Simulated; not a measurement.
# InH₃+ (doublet): one geometry, many settings at distance In1–H3 = 1.815 Å

What do other methods and options give for InH₃+ (doublet) at this geometry, and how long do they take?

The runs use an electronic-structure code, Gaussian basis; the settings change from run to run.

39 further runs of the same task are left out: 21 for a known fault of the program, 15 that didn't finish, 3 set aside as unsound or not needed.

## 1. The geometry

The geometry derives from a PBE0/def2-TZVP stationary point (not a proven minimum). One bond is set to the value named and the two fragments are kept rigid. No spin-orbit coupling is included. Elements past krypton take def2 core potentials.

4 atoms, charge 1, spin multiplicity 2.

Atoms are counted from 1 here; the program's logs count them from 0.

Bond lengths: In1–H3 1.815 Å, In1–H4 1.668 Å. Angles: H3–In1–H4 174.7°.

## 2. MRCISD+Q(1,6)/def2-SVP

File in.yaml:

```yaml
crystal:
  periodic: [false, false, false]
  atoms:
    - {symbol: In, position_ang: [0.000000, -0.018696, 0.001802]}
    - {symbol: H, position_ang: [0.000000, 2.333143, -0.067186]}
    - {symbol: H, position_ang: [0.000000, -0.155214, -1.808056]}
    - {symbol: H, position_ang: [0.000000, -0.048242, 1.669924]}
basis:
  gaussian: {orbitals: def2-SVP}
total_charge: 1
magnetization: {spin_polarized: false, initial_magnetization: 1}
correlation: {method: fic_mrcisd_q, electrons: outside_noble_gas, active_space: {window: {electrons: 1, orbitals: 6}}}
accuracy: high
```

Started as:

```sh
$ dft run in.yaml --threads 1 --pin off --events-out ev --progress --plain --max-ram 2393MiB
```

Standard output, shortened:

```text
Functional definition: HF
  name "HF"
  cite "Fock, Z. Phys. 61, 126 (1930) doi:10.1007/BF01340294"
  parent pbe
[...]
965 factors; integrals over basis functions are off by at most 2.8e-9 eV
[...]
mean field -5186.04869124 eV, -190.5837741732 hartree, gradient 1.5e-8 eV, S^2 0.750000; 0 other end points of the search recorded, 0 dependent functions left out
reference -5186.04869124 eV, -190.5837741732 hartree; 12, 11 occupied and 29, 30 virtual orbitals, 965 factors
state -5186.04869124 eV, -190.5837741732 hartree
contracted CI cycle   1: correlation 0.00000000 eV, 0.0000000000 hartree, residual 9.05e0 eV
contracted CI cycle   2: correlation -1.65041075 eV, -0.0606514764 hartree, residual 1.89e0 eV
contracted CI cycle   3: correlation -1.73310205 eV, -0.0636903255 hartree, residual 6.05e-1 eV
contracted CI cycle   4: correlation -1.74313905 eV, -0.0640591786 hartree, residual 2.64e-1 eV
contracted CI cycle   5: correlation -1.74505360 eV, -0.0641295369 hartree, residual 9.91e-2 eV
contracted CI cycle   6: correlation -1.74533833 eV, -0.0641400006 hartree, residual 3.29e-2 eV
contracted CI cycle   7: correlation -1.74535872 eV, -0.0641407499 hartree, residual 8.82e-3 eV
contracted CI cycle   8: correlation -1.74536019 eV, -0.0641408041 hartree, residual 2.34e-3 eV
contracted CI cycle   9: correlation -1.74536032 eV, -0.0641408086 hartree, residual 8.02e-4 eV
contracted CI cycle  10: correlation -1.74536033 eV, -0.0641408092 hartree, residual 2.86e-4 eV
contracted CI cycle  11: correlation -1.74536034 eV, -0.0641408093 hartree, residual 1.10e-4 eV
contracted CI cycle  12: correlation -1.74536034 eV, -0.0641408093 hartree, residual 4.92e-5 eV
contracted CI cycle  13: correlation -1.74536034 eV, -0.0641408093 hartree, residual 1.77e-5 eV
contracted CI cycle  14: correlation -1.74536034 eV, -0.0641408093 hartree, residual 5.33e-6 eV
contracted CI cycle  15: correlation -1.74536034 eV, -0.0641408093 hartree, residual 1.16e-6 eV
state -5186.04869124 eV, -190.5837741732 hartree; corrected -5187.89016311 eV, -190.6514470161 hartree
WARN: 5 active orbitals are nearly empty or full. The corrections depend on them more than the energy does, and are more stable in an active space without them
Total energy: -5187.89016311 eV, -190.6514470161 hartree
```

It took 1.9 s on 1 thread of Intel Xeon 6975P-C, shared host.

From the report: 5 determinants; active occupations 1.00, 0.00, 0.00, 0.00, 0.00, 0.00. The report marks this result as in doubt.

## 3. MP2 on UHF/def2-SVP

Edit in.yaml of step 2 so:

```diff
@@ -10,4 +10,4 @@
 total_charge: 1
-magnetization: {spin_polarized: false, initial_magnetization: 1}
-correlation: {method: fic_mrcisd_q, electrons: outside_noble_gas, active_space: {window: {electrons: 1, orbitals: 6}}}
-accuracy: high
+magnetization: {spin_polarized: true, initial_magnetization: 1}
+correlation: {method: mp2, electrons: outside_noble_gas}
+scf: {lower_state_search: off}
```

Same command.

Standard output, shortened:

```text
Functional definition: HF
  name "HF"
  cite "Fock, Z. Phys. 61, 126 (1930) doi:10.1007/BF01340294"
  parent pbe
[...]
492 factors; integrals over basis functions are off by at most 6.8e-4 eV
[...]
mean field -5186.05886834 eV, -190.5841481744 hartree, gradient 2.3e-6 eV, S^2 0.752004; 0 other end points of the search recorded, 0 dependent functions left out
9 core orbitals not correlated: weight in the atoms' cores, before any rotation towards them, 0.994 or more for the frozen orbitals, at most 0.003 for the correlated occupied ones
reference -5186.05886834 eV, -190.5841481744 hartree; 3, 2 occupied and 29, 30 virtual orbitals, 492 factors
second order -1.30697705 eV of doubles, -0.00000000 eV of singles
Total energy: -5187.36584538 eV, -190.6321786950 hartree
Checks for a lower state left out: stability, starts, cluster_reference, orbital_swaps, neighbouring_geometries, increment
```

It took 0.27 s on 1 thread of Intel Xeon 6975P-C, shared host.

From the report: ⟨S²⟩ of the determinant 0.752 (pure doublet: 0.75).

## 4. MRCISD+Q(3,7)/def2-SVP

Edit in.yaml of step 3 so:

```diff
@@ -10,4 +10,4 @@
 total_charge: 1
-magnetization: {spin_polarized: true, initial_magnetization: 1}
-correlation: {method: mp2, electrons: outside_noble_gas}
-scf: {lower_state_search: off}
+magnetization: {spin_polarized: false, initial_magnetization: 1}
+correlation: {method: fic_mrcisd_q, electrons: outside_noble_gas, active_space: {window: {electrons: 3, orbitals: 7}}}
+scf: {lower_state_search: light}
```

Same command.

Standard output, shortened:

```text
Functional definition: HF
  name "HF"
  cite "Fock, Z. Phys. 61, 126 (1930) doi:10.1007/BF01340294"
  parent pbe
[...]
492 factors; integrals over basis functions are off by at most 6.8e-4 eV
[...]
mean field -5186.04861886 eV, -190.5837715132 hartree, gradient 1.4e-6 eV, S^2 0.750000; 0 other end points of the search recorded, 0 dependent functions left out
reference -5186.04861886 eV, -190.5837715132 hartree; 12, 11 occupied and 29, 30 virtual orbitals, 492 factors
state -5186.84515715 eV, -190.6130437552 hartree
contracted CI cycle   1: correlation 0.00000000 eV, 0.0000000000 hartree, residual 6.84e0 eV
contracted CI cycle   2: correlation -0.91756100 eV, -0.0337197449 hartree, residual 1.81e0 eV
contracted CI cycle   3: correlation -0.98702070 eV, -0.0362723417 hartree, residual 6.91e-1 eV
contracted CI cycle   4: correlation -0.99797274 eV, -0.0366748218 hartree, residual 3.28e-1 eV
contracted CI cycle   5: correlation -1.00031337 eV, -0.0367608384 hartree, residual 1.42e-1 eV
contracted CI cycle   6: correlation -1.00065172 eV, -0.0367732723 hartree, residual 5.83e-2 eV
contracted CI cycle   7: correlation -1.00071366 eV, -0.0367755486 hartree, residual 2.06e-2 eV
contracted CI cycle   8: correlation -1.00072138 eV, -0.0367758325 hartree, residual 8.09e-3 eV
contracted CI cycle   9: correlation -1.00072276 eV, -0.0367758829 hartree, residual 3.83e-3 eV
contracted CI cycle  10: correlation -1.00072302 eV, -0.0367758927 hartree, residual 1.51e-3 eV
contracted CI cycle  11: correlation -1.00072307 eV, -0.0367758944 hartree, residual 6.38e-4 eV
state -5186.84515715 eV, -190.6130437552 hartree; corrected -5187.87817932 eV, -190.6510066197 hartree
Total energy: -5187.87817932 eV, -190.6510066197 hartree
```

Run time: 2.4 s. Hardware: 1 thread of Intel Xeon 6975P-C, shared host.

From the report: 96 determinants; active occupations 1.95, 1.00, 0.04, 0.01, 0.00, 0.00, 0.00.

## 5. BCCD on UHF/def2-SVP

Edit in.yaml of step 4 so:

```diff
@@ -10,4 +10,3 @@
 total_charge: 1
-magnetization: {spin_polarized: false, initial_magnetization: 1}
-correlation: {method: fic_mrcisd_q, electrons: outside_noble_gas, active_space: {window: {electrons: 3, orbitals: 7}}}
-scf: {lower_state_search: light}
+magnetization: {spin_polarized: true, initial_magnetization: 1}
+correlation: {method: bccd, electrons: outside_noble_gas}
```

Same command.

Standard output, shortened:

```text
Functional definition: HF
  name "HF"
  cite "Fock, Z. Phys. 61, 126 (1930) doi:10.1007/BF01340294"
  parent pbe
[...]
492 factors; integrals over basis functions are off by at most 6.8e-4 eV
[...]
mean field -5186.05886834 eV, -190.5841481744 hartree, gradient 2.3e-6 eV, S^2 0.752004; 0 other end points of the search recorded, 0 dependent functions left out
9 core orbitals not correlated: weight in the atoms' cores, before any rotation towards them, 0.994 or more for the frozen orbitals, at most 0.003 for the correlated occupied ones
reference -5186.05886834 eV, -190.5841481744 hartree; 3, 2 occupied and 29, 30 virtual orbitals, 492 factors
second order -1.30697705 eV of doubles, -0.00000000 eV of singles
cycle   1  -1.61522476 eV  change   -3.1e-1 eV  update   5.0e-2
[...]
cycle  12  -1.77525446 eV  change    1.8e-6 eV  update   3.4e-6
Total energy: -5187.83412279 eV, -190.6493875724 hartree
```

Wall time 0.75 s (1 thread of Intel Xeon 6975P-C, shared host).

From the report: ⟨S²⟩ of the determinant 0.752 (pure doublet: 0.75); correlation -1.7753 eV; largest double amplitude 0.08.

## 6. HF/def2-SVP

Edit in.yaml of step 5 so:

```diff
@@ -10,3 +10,5 @@
 total_charge: 1
-magnetization: {spin_polarized: true, initial_magnetization: 1}
-correlation: {method: bccd, electrons: outside_noble_gas}
+magnetization: {spin_polarized: false, initial_magnetization: 1}
+hamiltonian: {xc: hf, pseudopotentials: {relativity: scalar}}
+accuracy: high
+output: {forces: true, orbitals: {seedname: orbitals}}
```

Same command.

Standard output, shortened:

```text
Functional definition: HF
  name "HF"
  cite "Fock, Z. Phys. 61, 126 (1930) doi:10.1007/BF01340294"
  parent pbe
[...]
965 factors; integrals over basis functions are off by at most 2.8e-9 eV
[...]
mean field -5186.04913206 eV, -190.5837903730 hartree, gradient 1.5e-8 eV, S^2 0.750000; 0 other end points of the search recorded, 0 dependent functions left out
[...]
reference -5186.04913206 eV, -190.5837903730 hartree; 12, 11 occupied and 29, 30 virtual orbitals, 965 factors
Total energy: -5186.04913206 eV, -190.5837903730 hartree
Relativity: scalar
Atom 0 at     0.000000    -0.018696     0.001802 Å, force    -0.000000    -0.386241    -1.811906 eV/Å
Atom 1 at     0.000000     2.333143    -0.067186 Å, force     0.000000     0.289700    -0.014048 eV/Å
Atom 2 at     0.000000    -0.155214    -1.808056 Å, force     0.000000     0.116825     1.666522 eV/Å
Atom 3 at     0.000000    -0.048242     1.669924 Å, force    -0.000000    -0.020284     0.159432 eV/Å
Dipole moment:     0.000000     0.156755     0.014119 e Å
```

Run time: 0.87 s. Hardware: 1 thread of Intel Xeon 6975P-C, shared host.

## 7. CASCI(5,5)/def2-SVP

Edit in.yaml of step 6 so:

```diff
@@ -11,4 +11,4 @@
 magnetization: {spin_polarized: false, initial_magnetization: 1}
-hamiltonian: {xc: hf, pseudopotentials: {relativity: scalar}}
-accuracy: high
-output: {forces: true, orbitals: {seedname: orbitals}}
+hamiltonian: {pseudopotentials: {relativity: scalar}}
+correlation: {active_space: {window: {electrons: 5, orbitals: 5}, fixed_orbitals: true}}
+scf: {lower_state_search: light}
```

Same command.

Standard output:

```text
Functional definition: HF
  name "HF"
  cite "Fock, Z. Phys. 61, 126 (1930) doi:10.1007/BF01340294"
  parent pbe
  exchange = exact_x
  correlation = 0
492 factors; integrals over basis functions are off by at most 6.8e-4 eV
mean field evaluation 1: about -5185.1108 eV, gradient 8.0e0 eV
mean field evaluation 2: about -5185.1261 eV, gradient 8.0e0 eV
mean field evaluation 4: about -5186.0475 eV, gradient 4.9e-1 eV
mean field evaluation 8: about -5186.0491 eV, gradient 2.6e-2 eV
mean field -5186.04905967 eV, -190.5837877126 hartree, gradient 1.4e-6 eV, S^2 0.750000; 0 other end points of the search recorded, 0 dependent functions left out
reference -5186.04905967 eV, -190.5837877126 hartree; 12, 11 occupied and 29, 30 virtual orbitals, 492 factors
state -5186.17429213 eV, -190.5883899204 hartree
Total energy: -5186.17429213 eV, -190.5883899204 hartree
Relativity: scalar
```

Run time: 0.3 s. Hardware: 1 thread of Intel Xeon 6975P-C, shared host.

From the report: 48 determinants; active occupations 2.00, 1.99, 1.00, 0.01, 0.00.

(Continued in part 2 of 2.)
